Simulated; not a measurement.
# Na2MgSb2O6: a trial structure relaxed, part 3 of 3

Where does Na2MgSb2O6 go from the start given, structure listed in a database for this formula (P1, No. 1)?

DFT PBE, scalar-relativistic, plane waves, PAW.

## Step 4: Changing settings: mp_grid.grid [4, 4, 4]

input.yaml

```yaml
crystal:
  lattice:
    - [5.37171186, -0.0523354019, 0.001630915]
    - [1.8749133257, 5.1454962367, 0.0331576073]
    - [2.6859404305, -0.0715031295, 5.6065767583]
  atoms:
    - { symbol: Na, position: [0.8544586984, 0.9465902113, 0.7789689378] }
    - { symbol: Na, position: [-0.0080413868, 0.4466968404, 0.5031684296] }
    - { symbol: Mg, position: [0.158288345, 0.9468417892, 0.1695037527] }
    - { symbol: Sb, position: [0.3167361921, 0.4466044422, 0.853690206] }
    - { symbol: Sb, position: [0.6558234723, 0.4472346697, 0.1750037826] }
    - { symbol: O, position: [0.9434589348, 0.6666199373, 0.1095201245] }
    - { symbol: O, position: [0.2971790365, 0.6880922508, 0.3995913074] }
    - { symbol: O, position: [0.5446767368, 0.6783265356, 0.9175593347] }
    - { symbol: O, position: [0.0246772281, 0.2152004178, 0.9176089858] }
    - { symbol: O, position: [0.4337603263, 0.2276102959, 0.1093483263] }
    - { symbol: O, position: [0.7893994264, 0.2068486097, 0.3993698126] }
basis:
  ecutwfc: 420
kpoints:
  mp_grid: { grid: [4, 4, 4] }
hamiltonian:
  xc: pbe
scf:
  occupations: { method: gaussian, width: 0.02 }
output:
  forces: true
  eigenvalues: true
  stress: true
```

Command:

```console
$ dft run input.yaml --threads 1 --pin off --max-ram 2560MiB --backend cpu --events-out ev --progress --plain --runs-dir out
```

The log of the run, shortened:

```text
Warning: RAYON_NUM_THREADS=1 ignored (pool sized by the plan → 1); use --threads N
[...]
Pseudopotentials: kind: paw
Pseudopotential: Na, paw, valence charge 9, recommended cutoff 420 eV (normal), Na.paw
Pseudopotential: Mg, paw, valence charge 10, recommended cutoff 420 eV (normal), Mg.paw
Pseudopotential: Sb, paw, valence charge 15, recommended cutoff 420 eV (normal), Sb.paw
Pseudopotential: O, paw, valence charge 6, recommended cutoff 420 eV (normal), O.paw
[...]
  atom   5  Sb    -0.00553882     0.00209455     0.00116273
  atom   6  O     -0.00138218    -0.00196221    -0.00191976
  atom   7  O     -0.00231001    -0.00320972     0.00214988
  atom   8  O      0.00072499    -0.00112270     0.00157981
[...]
--- Stress (GPa, compression-positive) ---
       -0.027288      -0.012310      -0.003314
       -0.012310      -0.011584       0.026957
       -0.003314       0.026957       0.029731
  P = ⅓ Tr σ = -0.0030 GPa (-0.030 kbar)
--- Band table (eV; the first three rows and the last of 36) ---
[...]
```

Wall time 39 s (1 thread of Arm Neoverse V1, shared host); peak memory 0.5 GiB.

| run | ending | energy change | pressure (GPa) | gap (eV) | force (eV/Å) | cycles | time |
| --- | --- | --- | --- | --- | --- | --- | --- |
| step 3 | converged | 0 | 0.0 | 2.40 | 0.01 | - | 30 min |
| variant | converged | 0.0 meV/atom | 0.0 | 2.40 | 0.01 | 9 | 39 s |

Changing the k-point mesh leaves the energy as it was (0.0 meV/atom).

## Step 5: Results

What follows sums up all 3 parts. Changes of volume or cell count from the first structure of part 1.

Formation energies count from the elements, computed with the same settings in runs not shown here.

| quantity | value |
| --- | --- |
| cell | a = 5.372 Å, b = 5.477 Å, c = 6.215 Å, α = 81.64°, β = 64.42°, γ = 70.54° |
| space group | P1 (No. 1) |
| volume | 14.14 Å³/atom |
| gap on the mesh | 2.40 eV |
| formation energy from the elements | -1.639 eV/atom |

**Reading.** The space group stayed P1, and from the first guess the volume went from 14.09 to 14.14 Å³/atom. With -1.64 eV/atom it lies under the elements, which doesn't yet make it stable against other compounds of them. Spin-orbit coupling is left out, which matters for the bands of Sb.

These are semilocal Kohn-Sham gaps, which aren't the measured quantity. Such gaps usually fall short of the measured ones; spin-orbit coupling, left out here, narrows gaps with Sb, so the two errors partly cancel.
